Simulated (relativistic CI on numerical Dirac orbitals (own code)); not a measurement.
**Ions of bohrium: ground levels and radial parameters**

Aim: one configuration for each member; how do the lowest level, the moment, the spin-orbit parameter and the size of the open shell change?

The numbers are computed with relativistic CI on numerical Dirac orbitals (own code) version 3 (Dirac-Coulomb-Breit CI, KLI orbitals optimised for each configuration, model QED (radiative potential, 1s self-energy scaled to tabulated hydrogen-like ionisation energies), valence Slater integrals scaled by 0.9), except any that are marked as measured or tabulated.

### 1 The system

```
members      : Bh⁸¹⁺ [Ar] 3d8, Bh⁸²⁺ [Ar] 3d7, Bh⁸³⁺ [Ar] 3d6, Bh⁸⁴⁺ [Ar] 3d5, Bh⁸⁵⁺ [Ar] 3d4, Bh⁸⁶⁺ [Ar] 3d3, Bh⁸⁷⁺ [Ar] 3d2, Bh⁸⁸⁺ [Ar] 3d
Slater scale : 0.9
```

### 2 Bh⁸¹⁺, [Ar] 3d8

Settings, as recorded:

```ini
atom Bh  Z=107  charge=81  electrons=26
nucleus A=270  rms_radius_fm=5.9733
hamiltonian dirac-coulomb  breit=on  qed=on  c_scale=1
orbitals kli  potential=per-configuration
slater_scale 0.9
correlation none
mixing on
configurations
  [Ar] 3d8
end
```

Command:

```sh
$ python run_levels.py task.json out
```

The settings of every run stand in task.json; they run in order.

The program writes no log. Results of the run, from its result record (rounded, main fields):

```text
status: converged
levels [i, E_cm, J2, conf, term, w_term, jj, w_jj, g, tau_s]:
  - [0, 0, 8, "3d8", "3F", 0.821, "3d5/2^4", 0.9993, 1.179, "-"]
  - [1, 119351.14, 4, "3d8", "1D", 0.4825, "3d5/2^4", 0.9999, 1.169, 7.987]
  - [2, 388290.56, 0, "3d8", "1S", 0.5704, "3d5/2^4", 0.9991, "-", 0.03326]
  - [3, 3110978.8, 6, "3d8", "3F", 1, "3d3/2^3 3d5/2^5", 1, 1.056, 1.483e-09]
  - [4, 3230158.3, 4, "3d8", "3P", 0.506, "3d3/2^3 3d5/2^5", 0.9995, 1.137, 2.619e-09]
  - [5, 3265868, 8, "3d8", "1G", 0.821, "3d3/2^3 3d5/2^5", 0.9993, 1.017, 5.978e-09]
  - [6, 3305972.3, 2, "3d8", "3P", 1, "3d3/2^3 3d5/2^5", 1, 1.476, 2.012e-09]
  - [7, 6308247.1, 4, "3d8", "3F", 0.6536, "3d3/2^2 3d5/2^6", 0.9996, 0.7792, 1.011e-09]
lines, the strongest and those to the lowest levels [upper, lower, type, S_au, A_per_s, branching]:
  - [3, 0, "M1", 5.371, 6.231e+08, 0.924]
  - [4, 1, "M1", 2.345, 3.809e+08, 0.9977]
  - [5, 0, "M1", 1.598, 1.668e+08, 0.9973]
  - [6, 1, "M1", 1.068, 3.106e+08, 0.6251]
  - [6, 2, "M1", 0.8322, 1.859e+08, 0.374]
n_levels_all: 9
total_energy [Ha]: -34397.077155
configurations [conf, odd, states, E_av_cm, breit_Ha, qed_Ha, corr_Ha]:
  - ["3d8", 0, 45, 2.5862e+06, 59.22, 47.03, "-"]
radial 3d8 [Ha, bohr]: {"<r^-3>(3d)": 2670.0, "<r^1>(3d)": 0.10942, "<r^2>(3d)": 0.013892, "<r^4>(3d)": 0.00032519, "F2(3d,3d)": 4.2374, "F4(3d,3d)": 2.7342, "zeta(3d)": 5.7232}
```

It took 0.11 s on 1 thread, shared host.

### 3 Bh⁸²⁺, [Ar] 3d7

Settings: those of step 2 with these lines changed.

```diff
@@ -1,2 +1,2 @@
-atom Bh  Z=107  charge=81  electrons=26
+atom Bh  Z=107  charge=82  electrons=25
 nucleus A=270  rms_radius_fm=5.9733
@@ -8,3 +8,3 @@
 configurations
-  [Ar] 3d8
+  [Ar] 3d7
 end
```

Main fields:

```text
status: converged
levels [i, E_cm, J2, conf, term, w_term, jj, w_jj, g, tau_s]:
  - [0, 0, 9, "3d7", "4F", 0.5082, "3d5/2^3", 0.9991, 1.182, "-"]
  - [1, 176814.59, 3, "3d7", "2P", 0.4868, "3d5/2^3", 0.9991, 1.18, "-"]
  - [2, 279512.39, 5, "3d7", "2D", 0.5362, "3d5/2^3", 0.9979, 1.182, 0.04437]
  - [3, 3146737.1, 7, "3d7", "4F", 0.7932, "3d3/2^3 3d5/2^4", 0.9993, 1.142, 1.296e-09]
  - [4, 3200516, 9, "3d7", "4F", 0.4197, "3d3/2^3 3d5/2^4", 0.9988, 1.101, 2.493e-09]
  - [5, 3281641.6, 3, "3d7", "4P", 0.382, "3d3/2^3 3d5/2^4", 0.9996, 1.04, 1.351e-09]
  - [6, 3286096.8, 11, "3d7", "2H", 1, "3d3/2^3 3d5/2^4", 1, 1.064, 2.989e-08]
  - [7, 3306873.2, 5, "3d7", "4P", 0.513, "3d3/2^3 3d5/2^4", 0.9982, 1.341, 2.469e-09]
lines, the strongest and those to the lowest levels [upper, lower, type, S_au, A_per_s, branching]:
  - [3, 0, "M1", 6.575, 6.907e+08, 0.8954]
  - [3, 2, "M1", 1.014, 8.06e+07, 0.1045]
  - [4, 0, "M1", 4.532, 4.008e+08, 0.9991]
  - [5, 1, "M1", 1.675, 3.38e+08, 0.4566]
  - [5, 2, "M1", 2.204, 4.021e+08, 0.5432]
n_levels_all: 19
total_energy [Ha]: -33980.344643
configurations [conf, odd, states, E_av_cm, breit_Ha, qed_Ha, corr_Ha]:
  - ["3d7", 0, 120, 3.95166e+06, 58.67, 47.04, "-"]
radial 3d7 [Ha, bohr]: {"<r^-3>(3d)": 2701.4, "<r^1>(3d)": 0.10887, "<r^2>(3d)": 0.013746, "<r^4>(3d)": 0.00031784, "F2(3d,3d)": 4.2618, "F4(3d,3d)": 2.7507, "zeta(3d)": 5.7949}
```

Run time: 0.11 s. Hardware: 1 thread, shared host.

### 4 Bh⁸³⁺, [Ar] 3d6

Settings: those of step 3 with these lines changed.

```diff
@@ -1,2 +1,2 @@
-atom Bh  Z=107  charge=82  electrons=25
+atom Bh  Z=107  charge=83  electrons=24
 nucleus A=270  rms_radius_fm=5.9733
@@ -8,3 +8,3 @@
 configurations
-  [Ar] 3d7
+  [Ar] 3d6
 end
```

Main fields:

```text
status: converged
levels [i, E_cm, J2, conf, term, w_term, jj, w_jj, g, tau_s]:
  - [0, 0, 8, "3d6", "3F", 0.4314, "3d5/2^2", 0.9987, 1.185, "-"]
  - [1, 116271.06, 4, "3d6", "3P", 0.3425, "3d5/2^2", 0.9979, 1.194, 9.902]
  - [2, 382855.26, 0, "3d6", "3P", 0.6002, "3d5/2^2", 0.9951, "-", 0.03979]
  - [3, 3127929, 8, "3d6", "5D", 0.4664, "3d3/2^3 3d5/2^3", 0.9981, 1.17, 1.605e-09]
  - [4, 3140651.7, 6, "3d6", "5D", 0.5039, "3d3/2^3 3d5/2^3", 0.9982, 1.273, 1.363e-09]
  - [5, 3184580.2, 12, "3d6", "3H", 0.6171, "3d3/2^3 3d5/2^3", 0.9997, 1.075, 1.904e-05]
  - [6, 3201757.2, 10, "3d6", "3G", 0.6328, "3d3/2^3 3d5/2^3", 0.9999, 1.112, 7.643e-09]
  - [7, 3212603.5, 2, "3d6", "5D", 0.3745, "3d3/2^3 3d5/2^3", 0.9984, 1.164, 1.165e-09]
lines, the strongest and those to the lowest levels [upper, lower, type, S_au, A_per_s, branching]:
  - [3, 0, "M1", 6.79, 6.228e+08, 0.9998]
  - [4, 0, "M1", 4.49, 5.36e+08, 0.7307]
  - [4, 1, "M1", 1.85, 1.972e+08, 0.2689]
  - [6, 0, "M1", 1.621, 1.305e+08, 0.9971]
  - [7, 1, "M1", 2.756, 7.357e+08, 0.8571]
n_levels_all: 34
total_energy [Ha]: -33555.434061
configurations [conf, odd, states, E_av_cm, breit_Ha, qed_Ha, corr_Ha]:
  - ["3d6", 0, 210, 5.24218e+06, 58.14, 47.05, "-"]
radial 3d6 [Ha, bohr]: {"<r^-3>(3d)": 2733.1, "<r^1>(3d)": 0.10832, "<r^2>(3d)": 0.013602, "<r^4>(3d)": 0.00031071, "F2(3d,3d)": 4.2861, "F4(3d,3d)": 2.7672, "zeta(3d)": 5.8673}
```

Wall time 0.12 s (1 thread, shared host).

### 5 Bh⁸⁴⁺, [Ar] 3d5

Settings: those of step 4 with these lines changed.

```diff
@@ -1,2 +1,2 @@
-atom Bh  Z=107  charge=83  electrons=24
+atom Bh  Z=107  charge=84  electrons=23
 nucleus A=270  rms_radius_fm=5.9733
@@ -8,3 +8,3 @@
 configurations
-  [Ar] 3d6
+  [Ar] 3d5
 end
```

Main fields:

```text
status: converged
levels [i, E_cm, J2, conf, term, w_term, jj, w_jj, g, tau_s]:
  - [0, 0, 5, "3d5", "2D", 0.2921, "3d5/2", 0.9982, 1.191, "-"]
  - [1, 3092108.1, 5, "3d5", "4P", 0.2657, "3d3/2^3 3d5/2^2", 0.9968, 1.286, 1.262e-09]
  - [2, 3187542.4, 11, "3d5", "2H", 0.4859, "3d3/2^3 3d5/2^2", 0.9995, 1.068, "-"]
  - [3, 3204394.9, 7, "3d5", "4G", 0.2836, "3d3/2^3 3d5/2^2", 0.9996, 1.147, 3.13e-09]
  - [4, 3251747.8, 3, "3d5", "4D", 0.3586, "3d3/2^3 3d5/2^2", 0.9992, 1.073, 1.509e-09]
  - [5, 3281652, 9, "3d5", "2G", 0.3948, "3d3/2^3 3d5/2^2", 0.9986, 1.107, 4.136e-06]
  - [6, 3348424.2, 5, "3d5", "2D", 0.4432, "3d3/2^3 3d5/2^2", 0.9972, 1.101, 2.113e-07]
  - [7, 3392952.7, 7, "3d5", "2G", 0.3874, "3d3/2^3 3d5/2^2", 0.9988, 1.038, 4.741e-08]
lines, the strongest and those to the lowest levels [upper, lower, type, S_au, A_per_s, branching]:
  - [1, 0, "M1", 5.959, 7.921e+08, 0.9999]
  - [3, 0, "M1", 2.877, 3.191e+08, 0.999]
  - [4, 0, "M1", 2.857, 6.625e+08, 1]
  - [6, 0, "M1", 0.0228, 3.849e+06, 0.8133]
  - [7, 0, "M1", 0.16, 2.107e+07, 0.9989]
n_levels_all: 37
total_energy [Ha]: -33122.733308
configurations [conf, odd, states, E_av_cm, breit_Ha, qed_Ha, corr_Ha]:
  - ["3d5", 0, 252, 6.55618e+06, 57.62, 47.06, "-"]
radial 3d5 [Ha, bohr]: {"<r^-3>(3d)": 2765.2, "<r^1>(3d)": 0.10779, "<r^2>(3d)": 0.013461, "<r^4>(3d)": 0.0003038, "F2(3d,3d)": 4.3103, "F4(3d,3d)": 2.7836, "zeta(3d)": 5.9405}
```

Wall time 0.12 s (1 thread, shared host).

### 6 Bh⁸⁵⁺, [Ar] 3d4

Settings: those of step 5 with these lines changed.

```diff
@@ -1,2 +1,2 @@
-atom Bh  Z=107  charge=84  electrons=23
+atom Bh  Z=107  charge=85  electrons=22
 nucleus A=270  rms_radius_fm=5.9733
@@ -8,3 +8,3 @@
 configurations
-  [Ar] 3d5
+  [Ar] 3d4
 end
```

Main fields:

```text
status: converged
levels [i, E_cm, J2, conf, term, w_term, jj, w_jj, g, tau_s]:
  - [0, 0, 0, "3d4", "3P", 0.6209, "3d3/2^4", 0.9992, "-", "-"]
  - [1, 3182559.4, 2, "3d4", "5D", 0.5043, "3d3/2^3 3d5/2", 0.9994, 1.475, 1.433e-09]
  - [2, 3289201.3, 8, "3d4", "1G", 0.2806, "3d3/2^3 3d5/2", 0.9992, 1.026, "-"]
  - [3, 3369160.9, 4, "3d4", "1D", 0.2275, "3d3/2^3 3d5/2", 0.9972, 1.142, 1.651e-06]
  - [4, 3400364.5, 6, "3d4", "3F", 0.3279, "3d3/2^3 3d5/2", 0.9978, 1.062, 0.0001189]
  - [5, 6453982.6, 4, "3d4", "5D", 0.633, "3d3/2^2 3d5/2^2", 0.9979, 1.347, 9.026e-10]
  - [6, 6476207.8, 0, "3d4", "5D", 0.6832, "3d3/2^2 3d5/2^2", 0.9987, "-", 7.209e-10]
  - [7, 6478005.5, 8, "3d4", "3H", 0.4099, "3d3/2^2 3d5/2^2", 0.999, 1.106, 1.428e-09]
lines, the strongest and those to the lowest levels [upper, lower, type, S_au, A_per_s, branching]:
  - [1, 0, "M1", 2.408, 6.979e+08, 1]
  - [3, 0, "E2", 5.673e-05, 5.516e+05, 0.9107]
  - [3, 1, "M1", 1.543, 5.407e+04, 0.08927]
  - [4, 2, "M1", 1.544, 8175, 0.9723]
  - [5, 1, "M1", 4.762, 8.994e+08, 0.8118]
n_levels_all: 34
total_energy [Ha]: -32682.513588
configurations [conf, odd, states, E_av_cm, breit_Ha, qed_Ha, corr_Ha]:
  - ["3d4", 0, 210, 7.96642e+06, 57.11, 47.06, "-"]
radial 3d4 [Ha, bohr]: {"<r^-3>(3d)": 2797.7, "<r^1>(3d)": 0.10725, "<r^2>(3d)": 0.013322, "<r^4>(3d)": 0.0002971, "F2(3d,3d)": 4.3345, "F4(3d,3d)": 2.8, "zeta(3d)": 6.0145}
```

It took 0.12 s on 1 thread, shared host.

### 7 Bh⁸⁶⁺, [Ar] 3d3

Settings: those of step 6 with these lines changed.

```diff
@@ -1,2 +1,2 @@
-atom Bh  Z=107  charge=85  electrons=22
+atom Bh  Z=107  charge=86  electrons=21
 nucleus A=270  rms_radius_fm=5.9733
@@ -8,3 +8,3 @@
 configurations
-  [Ar] 3d4
+  [Ar] 3d3
 end
```

Main fields:

```text
status: converged
levels [i, E_cm, J2, conf, term, w_term, jj, w_jj, g, tau_s]:
  - [0, 0, 3, "3d3", "2D", 0.4433, "3d3/2^3", 0.9991, 0.7531, "-"]
  - [1, 3225729.3, 5, "3d3", "4F", 0.7637, "3d3/2^2 3d5/2", 0.9993, 1.045, 1.487e-09]
  - [2, 3297185.4, 3, "3d3", "4P", 0.3748, "3d3/2^2 3d5/2", 0.9993, 1.124, 1.917e-09]
  - [3, 3307026.8, 9, "3d3", "2H", 0.5128, "3d3/2^2 3d5/2", 0.9996, 0.9984, 1.848e+04]
  - [4, 3333067.4, 7, "3d3", "2G", 0.5058, "3d3/2^2 3d5/2", 0.9983, 1.007, 2.293e-06]
  - [5, 3360035.3, 1, "3d3", "4P", 0.5439, "3d3/2^2 3d5/2", 0.9999, 1.731, 5.279e-09]
  - [6, 3667980.6, 5, "3d3", "2D", 0.5524, "3d3/2^2 3d5/2", 0.9982, 1.167, 2.965e-08]
  - [7, 6545098.9, 7, "3d3", "4F", 0.7458, "3d3/2 3d5/2^2", 0.9993, 1.126, 9.216e-10]
lines, the strongest and those to the lowest levels [upper, lower, type, S_au, A_per_s, branching]:
  - [1, 0, "M1", 4.457, 6.725e+08, 1]
  - [2, 0, "M1", 2.157, 5.215e+08, 0.9995]
  - [5, 0, "M1", 0.3684, 1.885e+08, 0.9948]
  - [6, 0, "M1", 0.1497, 3.321e+07, 0.9846]
  - [7, 1, "M1", 6.973, 8.598e+08, 0.7924]
n_levels_all: 19
total_energy [Ha]: -32219.084679
configurations [conf, odd, states, E_av_cm, breit_Ha, qed_Ha, corr_Ha]:
  - ["3d3", 0, 120, 6.04256e+06, 56.61, 47.07, "-"]
radial 3d3 [Ha, bohr]: {"<r^-3>(3d)": 2830.5, "<r^1>(3d)": 0.10672, "<r^2>(3d)": 0.013185, "<r^4>(3d)": 0.00029061, "F2(3d,3d)": 4.3586, "F4(3d,3d)": 2.8163, "zeta(3d)": 6.0893}
```

Wall time 0.11 s (1 thread, shared host).

### 8 Bh⁸⁷⁺, [Ar] 3d2

Settings: those of step 7 with these lines changed.

```diff
@@ -1,2 +1,2 @@
-atom Bh  Z=107  charge=86  electrons=21
+atom Bh  Z=107  charge=87  electrons=20
 nucleus A=270  rms_radius_fm=5.9733
@@ -8,3 +8,3 @@
 configurations
-  [Ar] 3d3
+  [Ar] 3d2
 end
```

Main fields:

```text
status: converged
levels [i, E_cm, J2, conf, term, w_term, jj, w_jj, g, tau_s]:
  - [0, 0, 4, "3d2", "3F", 0.6887, "3d3/2^2", 0.9997, 0.7617, "-"]
  - [1, 309240.2, 0, "3d2", "3P", 0.6275, "3d3/2^2", 0.9992, "-", 0.02644]
  - [2, 3338765.5, 6, "3d2", "3F", 1, "3d3/2 3d5/2", 1, 1.055, 1.569e-09]
  - [3, 3463998.1, 4, "3d2", "3P", 0.502, "3d3/2 3d5/2", 0.9996, 1.142, 3.465e-09]
  - [4, 3492998.8, 8, "3d2", "1G", 0.7774, "3d3/2 3d5/2", 0.9992, 1.027, 3.258e-06]
  - [5, 3541717.2, 2, "3d2", "3P", 1, "3d3/2 3d5/2", 1, 1.475, 2.432e-09]
  - [6, 6768686.1, 8, "3d2", "3F", 0.7774, "3d5/2^2", 0.9992, 1.167, 1.23e-09]
  - [7, 6888927.1, 4, "3d2", "1D", 0.4776, "3d5/2^2", 0.9999, 1.177, 1.208e-09]
lines, the strongest and those to the lowest levels [upper, lower, type, S_au, A_per_s, branching]:
  - [2, 0, "M1", 4.443, 6.372e+08, 0.9998]
  - [3, 0, "M1", 1.284, 2.879e+08, 0.9973]
  - [5, 0, "M1", 0.1054, 4.212e+07, 0.1024]
  - [5, 1, "M1", 1.214, 3.686e+08, 0.8965]
  - [6, 2, "M1", 5.071, 6.133e+08, 0.7545]
n_levels_all: 9
total_energy [Ha]: -31747.604138
configurations [conf, odd, states, E_av_cm, breit_Ha, qed_Ha, corr_Ha]:
  - ["3d2", 0, 45, 4.12455e+06, 56.14, 47.08, "-"]
radial 3d2 [Ha, bohr]: {"<r^-3>(3d)": 2863.7, "<r^1>(3d)": 0.1062, "<r^2>(3d)": 0.013051, "<r^4>(3d)": 0.00028432, "F2(3d,3d)": 4.3826, "F4(3d,3d)": 2.8325, "zeta(3d)": 6.1648}
```

It took 0.1 s on 1 thread, shared host.

### 9 Bh⁸⁸⁺, [Ar] 3d

Settings: those of step 8 with these lines changed.

```diff
@@ -1,2 +1,2 @@
-atom Bh  Z=107  charge=87  electrons=20
+atom Bh  Z=107  charge=88  electrons=19
 nucleus A=270  rms_radius_fm=5.9733
@@ -8,3 +8,3 @@
 configurations
-  [Ar] 3d2
+  [Ar] 3d
 end
```

Main fields:

```text
status: converged
levels [i, E_cm, J2, conf, term, w_term, jj, w_jj, g, tau_s]:
  - [0, 0, 3, "3d", "2D", 1, "3d3/2", 1, 0.769, "-"]
  - [1, 3431099.1, 5, "3d", "2D", 1, "3d5/2", 1, 1.172, 2.371e-09]
lines, the strongest and those to the lowest levels [upper, lower, type, S_au, A_per_s, branching]:
  - [1, 0, "M1", 2.32, 4.214e+08, 0.9989]
n_levels_all: 2
total_energy [Ha]: -31267.311092
configurations [conf, odd, states, E_av_cm, breit_Ha, qed_Ha, corr_Ha]:
  - ["3d", 0, 10, 2.05866e+06, 55.67, 47.08, "-"]
radial 3d [Ha, bohr]: {"<r^-3>(3d)": 2897.2, "<r^1>(3d)": 0.10569, "<r^2>(3d)": 0.01292, "<r^4>(3d)": 0.00027823, "zeta(3d)": 6.2412}
```

It took 0.096 s on 1 thread, shared host.

### 10 The trend

```csv
ion,open shell,lowest level,LS (%),g,moment (μB),ζ (cm⁻¹),F² (cm⁻¹),<r> (bohr)
Bh⁸¹⁺,3d,3F4,82,1.179,5.27,1.256e+06,930012,0.109
Bh⁸²⁺,3d,4F9/2,51,1.182,5.88,1.272e+06,935357,0.109
Bh⁸³⁺,3d,3F4 + 5D,43,1.185,5.30,1.288e+06,940690,0.108
Bh⁸⁴⁺,3d,2D5/2 + 2F,29,1.191,3.52,1.304e+06,946010,0.108
Bh⁸⁵⁺,3d,3P0,62,-,0.00,1.320e+06,951315,0.107
Bh⁸⁶⁺,3d,2D3/2 + 4F,44,0.753,1.46,1.336e+06,956602,0.107
Bh⁸⁷⁺,3d,3F2,69,0.762,1.87,1.353e+06,961868,0.106
Bh⁸⁸⁺,3d,2D3/2,100,0.769,1.49,1.370e+06,-,0.106
```

ζ, F² and <r> are unscaled and averaged over j; the moment is g√(J(J+1)) of the lowest level.

### 11 Summary of results

| quantity | value |
| --- | --- |
| lowest levels | Bh⁸¹⁺ 3F4, Bh⁸²⁺ 4F9/2, Bh⁸³⁺ 3F4 + 5D, Bh⁸⁴⁺ 2D5/2 + 2F, Bh⁸⁵⁺ 3P0, Bh⁸⁶⁺ 2D3/2 + 4F, Bh⁸⁷⁺ 3F2, Bh⁸⁸⁺ 2D3/2 |
| largest moment | 5.88 μB (Bh⁸²⁺) |
| ζ, first and last | 3d 1.26e+06, 3d 1.37e+06 cm⁻¹ |
| <r>, first and last | 3d 0.109, 3d 0.106 bohr |

In words: The 3d shell shrinks from 0.109 to 0.106 bohr as electrons are stripped. ζ rises by a factor of 1.1 along the series. The largest moment belongs to Bh⁸²⁺. NIST names the ground level of Bh⁸⁵⁺ 5D0. NIST names the ground level of Bh⁸⁶⁺ 4F3/2.
